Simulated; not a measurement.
**The first electron to leave Si⁸⁺**

Aim: remove one electron from each of the outer sub-shells of Si⁸⁺ ([He] 2s2 2p(1/2: 2, 3/2: 0)) in turn, let the ion relax, and find the cheapest removal. The parent's configuration is the lowest that an earlier search found at this level.

The numbers are computed with a radial shooting solver on a logarithmic mesh, Libxc functionals (Dirac Kohn-Sham, relativistic LDA (MacDonald-Vosko exchange, VWN5 correlation), spin-unpolarised, spherical densities, finite nucleus), except any that are marked as measured or tabulated.

1 further run of the same task is left out (set aside as unsound or not needed).

**1. Starting point**

```
element            : silicon (Z = 14)
charge             : +8
electrons          : 6
configuration      : [He] 2s2 2p(1/2: 2, 3/2: 0)
nuclear rms radius : 3.1224 fm
```

In the logs a row gives level, spin channel, occupation and eigenvalue; Etot, Ekin, Encl (electron-nucleus), Eh (Hartree) and Exc are energies, all in hartree; err is the last residual, it the number of iterations.

A shell typed twice in an input gives the lower j, then the higher j.

**2. The parent, Si⁸⁺**

The parent was computed earlier with the same settings: E = -250.817919 hartree. Its outer levels (eV):

| level | occupation | energy (eV) |
| --- | --- | --- |
| 1s1/2 | 2 | -2060.5 |
| 2s1/2 | 2 | -357.64 |
| 2p1/2 | 2 | -323.79 |
| 2p3/2 | 0 | -322.87 |

**3. Remove 2p1/2: [He] 2s2 2p(1/2: 1, 3/2: 0)**

Settings of this run:

```text
Z 14
configuration [He] 2s2 2p1 2p0
relativity Dirac
functional lda_x_rel,vwn5
spin unpolarised
j_filling energy
nucleus finite rms 3.1224 fm
c 137.035999084
```

The log of the run:

```text
1s1/2   1   2.0000         -78.25319096
2s1/2   1   2.0000         -14.86266678
2p1/2   1   1.0000         -13.74522130
2p3/2   1   0.0000         -13.70841419
Etot -238.00252347932866
Ekin 238.68962000222717
Encl -507.0621812360928
Eh 41.573099703012545
Exc -11.203061948475574
err 1.3918072134120745e-10
it 13
```

E − E(parent) = 348.72 eV.

**4. Remove 2s1/2: [He] 2s1 2p(1/2: 2, 3/2: 0)**

Changes since step 3:

```diff
@@ -1,3 +1,3 @@
 Z 14
-configuration [He] 2s2 2p1 2p0
+configuration [He] 2s1 2p2 2p0
 relativity Dirac
```

The log of the run:

```text
1s1/2   1   2.0000         -77.99393656
2s1/2   1   1.0000         -14.75895813
2p1/2   1   2.0000         -13.61090015
2p3/2   1   0.0000         -13.57466774
Etot -236.86979436285995
Ekin 237.54803005297782
Encl -505.62527852728397
Eh 42.47201393825781
Exc -11.264559826811626
err 2.499639393131851e-10
it 13
```

E − E(parent) = 379.55 eV.

**5. Remove 1s1/2: 1s1 2s2 2p(1/2: 2, 3/2: 0)**

Changes since step 4:

```diff
@@ -1,3 +1,3 @@
 Z 14
-configuration [He] 2s1 2p2 2p0
+configuration 1s1 2s2 2p2 2p0
 relativity Dirac
```

The log of the run:

```text
1s1/2   1   1.0000         -82.64964885
2s1/2   1   2.0000         -15.43266573
2p1/2   1   2.0000         -14.45403077
2p3/2   1   0.0000         -14.41050097
Etot -171.62839007706137
Ekin 172.1916702017663
Encl -367.30608290066124
Eh 31.87280278834619
Exc -8.386780166512601
err 1.2761577870072825e-10
it 13
```

E − E(parent) = 2154.9 eV.

**6. What came out**

| case | final configuration | Δ-SCF (eV) | −ε of the level emptied (eV) |
| --- | --- | --- | --- |
| remove 2p1/2 | [He] 2s2 2p(1/2: 1, 3/2: 0) | 348.72 | 323.79 |
| remove 2s1/2 | [He] 2s1 2p(1/2: 2, 3/2: 0) | 379.55 | 357.64 |
| remove 1s1/2 | 1s1 2s2 2p(1/2: 2, 3/2: 0) | 2154.9 | 2060.5 |

The 2p1/2 electron leaves first, at 348.72 eV; the next cheapest, 2s1/2, costs 379.55 eV. 2p1/2 is also the highest occupied level of the parent. NIST lists 351.3 eV (semi-empirical), between the same two configurations. Spin polarisation and multiplet splitting are left out, so open shells lie too high by an amount that depends on their filling.

Run times: 4 timed runs behind this needed 0.03 s of wall time each, on one thread (processor not recorded).
